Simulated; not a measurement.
# C3H7BFGa: a spread of methods and bases, part 2 of 2

Gaussian basis; the settings change from run to run.

### 7 revPBE/cc-pVTZ

This run has atoms shaken by 0.03 Å, a point charge of 2.00 e beside it, D3(BJ) with three-body dispersion, high accuracy.

Input file in.yaml:

```yaml
crystal:
  periodic: [false, false, false]
  atoms:
    - {symbol: C, position_ang: [-2.146986, -0.537800, 0.022736]}
    - {symbol: C, position_ang: [-1.237981, 0.417781, -0.096405]}
    - {symbol: B, position_ang: [0.242739, 0.094819, 0.010080]}
    - {symbol: C, position_ang: [0.832579, -1.172797, -0.636155]}
    - {symbol: Ga, position_ang: [1.555491, 1.518943, 0.973090]}
    - {symbol: F, position_ang: [1.972475, 2.912470, -0.085787]}
    - {symbol: H, position_ang: [-1.826509, -1.592511, -0.030759]}
    - {symbol: H, position_ang: [-3.178592, -0.309908, 0.038639]}
    - {symbol: H, position_ang: [-1.555064, 1.498804, -0.083517]}
    - {symbol: H, position_ang: [1.403106, -0.881801, -1.556046]}
    - {symbol: H, position_ang: [1.637942, -1.638491, -0.092514]}
    - {symbol: H, position_ang: [0.116691, -1.967023, -0.919248]}
    - {symbol: H, position_ang: [2.235871, 1.683382, 2.394540]}
basis:
  gaussian: {orbitals: cc-pVTZ, point_charges: [{charge: 2.00, position_ang: [6.955, 0.501, -0.331]}]}
hamiltonian: {xc: {name: revPBE}, dispersion: d3bjatm}
accuracy: high
output: {forces: true}
```

The run is started by

```
$ dft run in.yaml --threads 2 --pin off --events-out ev --progress --plain --max-ram 32768MiB --backend cuda --devices 0, --max-vram 18GiB
```

The program printed, cut to the lines that bear on the results:

```text
Functional definition: revPBE
  name "revPBE"
  cite "Zhang & Yang, Phys. Rev. Lett. 80, 890 (1998) doi:10.1103/PhysRevLett.80.890"
  cite "Perdew, Burke & Ernzerhof, Phys. Rev. Lett. 77, 3865 (1996) doi:10.1103/PhysRevLett.77.3865"
[...]
5129 factors; integrals over basis functions are off by at most 2.0e-8 eV
[...]
mean field -58994.06858596 eV, -2167.9920329182 hartree, gradient 1.3e-8 eV, S^2 0.000000; 0 other end points of the search recorded, 0 dependent functions left out
[...]
reference -58994.06859224 eV, -2167.9920331489 hartree; 35, 35 occupied and 256, 256 virtual orbitals, 5129 factors
Total energy: -58994.71611870 eV, -2168.0158293075 hartree
Atom 0 at    -2.146986    -0.537800     0.022736 Å, force     0.288496    -1.476009    -0.619717 eV/Å
Atom 1 at    -1.237981     0.417781    -0.096405 Å, force     0.699244     2.474140     0.301658 eV/Å
[...]
Atom 3 at     0.832579    -1.172797    -0.636155 Å, force     0.509541    -0.599786    -0.875970 eV/Å
Atom 4 at     1.555491     1.518943     0.973090 Å, force    -0.983671    -0.473587    -0.003235 eV/Å
Atom 5 at     1.972475     2.912470    -0.085787 Å, force     0.468900     0.154947    -0.178077 eV/Å
Atom 6 at    -1.826509    -1.592511    -0.030759 Å, force    -0.371334     0.255400     0.291766 eV/Å
Atom 7 at    -3.178592    -0.309908     0.038639 Å, force    -1.322765     0.017921     0.234278 eV/Å
Atom 8 at    -1.555064     1.498804    -0.083517 Å, force    -0.001542    -0.898158     0.014205 eV/Å
Atom 9 at     1.403106    -0.881801    -1.556046 Å, force    -0.587551     0.117759     0.024346 eV/Å
Atom 10 at     1.637942    -1.638491    -0.092514 Å, force     0.496051    -0.483136     0.810098 eV/Å
Atom 11 at     0.116691    -1.967023    -0.919248 Å, force     0.082562     0.250527    -0.089788 eV/Å
Atom 12 at     2.235871     1.683382     2.394540 Å, force     0.311566     0.027126     0.046532 eV/Å
Dipole moment:    -0.976137    -0.683957     0.056041 e Å
```

Run time: 14 s. Hardware: 1 × H100 (card shared with other runs) with 2 threads of AMD EPYC 7R13, shared host; peak host memory 1.3 GiB.

Largest force 2.589 eV/Å, dipole 5.73 D.

### 8 r2SCANh/def2-mTZVPP

Set apart from the defaults: D4 dispersion.

Input file in.yaml:

```yaml
crystal:
  periodic: [false, false, false]
  atoms:
    - {symbol: C, position_ang: [-2.152053, -0.521389, -0.004542]}
    - {symbol: C, position_ang: [-1.228599, 0.443796, -0.087081]}
    - {symbol: B, position_ang: [0.278241, 0.115487, -0.015043]}
    - {symbol: C, position_ang: [0.874061, -1.185274, -0.638018]}
    - {symbol: Ga, position_ang: [1.543167, 1.494060, 0.946041]}
    - {symbol: F, position_ang: [1.962644, 2.902995, -0.053284]}
    - {symbol: H, position_ang: [-1.875383, -1.571571, 0.007834]}
    - {symbol: H, position_ang: [-3.212757, -0.306295, 0.088671]}
    - {symbol: H, position_ang: [-1.583312, 1.473341, -0.065594]}
    - {symbol: H, position_ang: [1.374975, -0.866610, -1.565588]}
    - {symbol: H, position_ang: [1.655938, -1.659333, -0.038850]}
    - {symbol: H, position_ang: [0.131950, -1.934407, -0.929054]}
    - {symbol: H, position_ang: [2.231130, 1.615211, 2.354496]}
basis:
  gaussian: {orbitals: def2-mTZVPP}
hamiltonian: {xc: {name: r2SCANh}, dispersion: d4}
```

The run is started by

```
$ dft run in.yaml --threads 2 --pin off --events-out ev --progress --plain --max-ram 32768MiB --backend cpu
```

The program printed, cut to the lines that bear on the results:

```text
Functional definition: r2SCANh
  name "r2SCANh"
  cite "Bursch, Neugebauer, Ehlert & Grimme, J. Chem. Phys. 156, 134105 (2022) doi:10.1063/5.0086040"
  cite "Furness, Kaplan, Ning, Perdew & Sun, J. Phys. Chem. Lett. 11, 8208 (2020) doi:10.1021/acs.jpclett.0c02405"
  cite "Furness, Kaplan, Ning, Perdew & Sun, J. Phys. Chem. Lett. 11, 9248 (2020) doi:10.1021/acs.jpclett.0c03077"
  parent r2scan
[...]
1673 factors; their error is unknown
[...]
mean field -58994.42604743 eV, -2168.0051693847 hartree, gradient 6.0e-5 eV, S^2 0.000000; 0 other end points of the search recorded, 0 dependent functions left out
reference -58994.42605992 eV, -2168.0051698440 hartree; 35, 35 occupied and 136, 136 virtual orbitals, 1673 factors
Total energy: -58994.50291510 eV, -2168.0079942197 hartree
```

It took 7.5 s on 2 threads of AMD EPYC 7R13, shared host.

### 9 wPBEh/def2-mTZVPP

Options: high accuracy.

Changes to in.yaml since step 8:

```diff
@@ -18,2 +18,4 @@
   gaussian: {orbitals: def2-mTZVPP}
-hamiltonian: {xc: {name: r2SCANh}, dispersion: d4}
+hamiltonian: {xc: {name: wPBEh}}
+accuracy: high
+output: {forces: true}
```

Same command.

The program printed, cut to the lines that bear on the results:

```text
Functional definition: wPBEh
  name "wPBEh"
  cite "Heyd, Scuseria & Ernzerhof, J. Chem. Phys. 118, 8207 (2003) doi:10.1063/1.1564060"
  cite "Krukau, Vydrov, Izmaylov & Scuseria, J. Chem. Phys. 125, 224106 (2006) doi:10.1063/1.2404663"
  cite "Heyd & Scuseria, J. Chem. Phys. 120, 7274 (2004) doi:10.1063/1.1668634"
  cite "Ernzerhof & Perdew, J. Chem. Phys. 109, 3313 (1998) doi:10.1063/1.476928"
  cite "Perdew, Burke & Ernzerhof, Phys. Rev. Lett. 77, 3865 (1996) doi:10.1103/PhysRevLett.77.3865"
  parent pbe
[...]
3697 factors; integrals over basis functions are off by at most 6.6e-8 eV
131 factors; integrals over basis functions are off by at most 2.2e-9 eV
[...]
mean field -58984.99746419 eV, -2167.6586753417 hartree, gradient 6.4e-8 eV, S^2 0.000000; 0 other end points of the search recorded, 0 dependent functions left out
[...]
Atom 3 at     0.874061    -1.185274    -0.638018 Å, force     0.008237     0.017966     0.002013 eV/Å
Atom 4 at     1.543167     1.494060     0.946041 Å, force     0.005418    -0.108765     0.158570 eV/Å
Atom 5 at     1.962644     2.902995    -0.053284 Å, force     0.043981     0.147085    -0.103014 eV/Å
Atom 6 at    -1.875383    -1.571571     0.007834 Å, force    -0.012680    -0.018546    -0.000074 eV/Å
Atom 7 at    -3.212757    -0.306295     0.088671 Å, force    -0.010757    -0.001726    -0.004259 eV/Å
Atom 8 at    -1.583312     1.473341    -0.065594 Å, force    -0.006706     0.014032    -0.005849 eV/Å
Atom 9 at     1.374975    -0.866610    -1.565588 Å, force     0.005286    -0.012068    -0.017762 eV/Å
Atom 10 at     1.655938    -1.659333    -0.038850 Å, force     0.013562    -0.020723     0.004328 eV/Å
Atom 11 at     0.131950    -1.934407    -0.929054 Å, force    -0.001300    -0.022621    -0.008236 eV/Å
Atom 12 at     2.231130     1.615211     2.354496 Å, force    -0.005553     0.004096    -0.019948 eV/Å
Dipole moment:    -0.415856    -0.654968     0.090156 e Å
```

It took 21 s on 2 threads of AMD EPYC 7R13, shared host; peak memory 1 GiB.

Largest force 0.192 eV/Å, dipole 3.75 D.

### 10 PBE-QIDH/aug-cc-pVTZ

This run has charge +1, multiplicity 2.

Changes to in.yaml since step 9:

```diff
@@ -17,5 +17,6 @@
 basis:
-  gaussian: {orbitals: def2-mTZVPP}
-hamiltonian: {xc: {name: wPBEh}}
-accuracy: high
+  gaussian: {orbitals: aug-cc-pVTZ}
+total_charge: 1
+magnetization: {spin_polarized: true, initial_magnetization: 1}
+hamiltonian: {xc: {name: PBE-QIDH}}
 output: {forces: true}
```

The run is started by

```
$ dft run in.yaml --threads 2 --pin off --events-out ev --progress --plain --max-ram 32768MiB --backend cuda --devices 0, --max-vram 18GiB
```

The program printed, cut to the lines that bear on the results:

```text
Functional definition: PBE-QIDH
  name "PBE-QIDH"
  cite "Brémond, Sancho-García, Pérez-Jiménez & Adamo, J. Chem. Phys. 141, 031101 (2014) doi:10.1063/1.4890314"
  cite "Perdew, Burke & Ernzerhof, Phys. Rev. Lett. 77, 3865 (1996) doi:10.1103/PhysRevLett.77.3865"
[...]
2610 factors; integrals over basis functions are off by at most 7.4e-4 eV
[...]
mean field -58955.32240690 eV, -2166.5681371008 hartree, gradient 6.8e-6 eV, S^2 0.791150; 2 other end points of the search recorded, 0 dependent functions left out
14 core orbitals not correlated: weight in the atoms' cores, before any rotation towards them, 1.000 or more for the frozen orbitals, at most 0.000 for the correlated occupied ones
reference -58955.32242486 eV, -2166.5681377608 hartree; 21, 20 occupied and 415, 416 virtual orbitals, 2610 factors
second order -31.04834877 eV of doubles, -0.00000000 eV of singles
[...]
Atom 3 at     0.874061    -1.185274    -0.638018 Å, force     1.485329     0.602586     0.402461 eV/Å
Atom 4 at     1.543167     1.494060     0.946041 Å, force     1.662737     2.733145     0.062403 eV/Å
Atom 5 at     1.962644     2.902995    -0.053284 Å, force    -0.674003    -1.514415     0.554990 eV/Å
Atom 6 at    -1.875383    -1.571571     0.007834 Å, force    -0.078598     0.171678     0.066016 eV/Å
Atom 7 at    -3.212757    -0.306295     0.088671 Å, force     0.207333     0.093801    -0.269536 eV/Å
Atom 8 at    -1.583312     1.473341    -0.065594 Å, force     0.003117    -0.195766    -0.029750 eV/Å
Atom 9 at     1.374975    -0.866610    -1.565588 Å, force    -0.053051    -0.058344     0.072823 eV/Å
Atom 10 at     1.655938    -1.659333    -0.038850 Å, force    -0.098504    -0.041401    -0.151977 eV/Å
Atom 11 at     0.131950    -1.934407    -0.929054 Å, force    -0.183288     0.398423     0.262326 eV/Å
Atom 12 at     2.231130     1.615211     2.354496 Å, force    -0.351083    -0.518567    -0.079463 eV/Å
Dipole moment:    -0.605720    -1.003523     0.191523 e Å
```

Wall time 28 s (1 × H100 (card shared with other runs) with 2 threads of AMD EPYC 7R13, shared host); peak host memory 3.7 GiB.

Largest force 4.454 eV/Å, ⟨S²⟩ 0.791.

### 11 All runs side by side

```
               level  charge  multiplicity               geometry  functions  energy (eV)   time
  r2SCAN/aug-cc-pVDZ       1             2                 shaken        214   -58982.014   28 s
      revPBE0/STO-3G       0             1                relaxed         50   -58290.570  2.3 s
       r2SCAN/STO-3G       0             1                relaxed         50   -58293.225  4.6 s
       RPA/def2-SVPD       1             2                relaxed        197   -58925.510   25 s
 rPW86-PBE/def2-SVPD       0             1  relaxed, point charge        197   -59021.022   42 s
      revPBE/cc-pVTZ       0             1   shaken, point charge        291   -58994.716   14 s
 r2SCANh/def2-mTZVPP       0             1                relaxed        171   -58994.503  7.5 s
   wPBEh/def2-mTZVPP       0             1                relaxed        171   -58984.997   21 s
PBE-QIDH/aug-cc-pVTZ       1             2                relaxed        450   -58965.672   28 s
```

### 12 Results

The summary covers parts 1 to 2.

| quantity | value |
| --- | --- |
| runs | 9 |
| quickest | revPBE0/STO-3G, 2.3 s |
| slowest | rPW86-PBE/def2-SVPD, 42 s |
| spread of total energies, same state and geometry | 703.9 eV |

In words: Run time spans a factor of 18, from revPBE0/STO-3G to rPW86-PBE/def2-SVPD. The jobs differ in tasks and options as well as level. The totals spread over 704 eV; they can't be compared across methods or bases. At the PBE0-D4/def2-TZVP geometry and in the same state, runs without warnings or point charges leave forces up to 0.19 eV/Å (wPBEh/def2-mTZVPP).
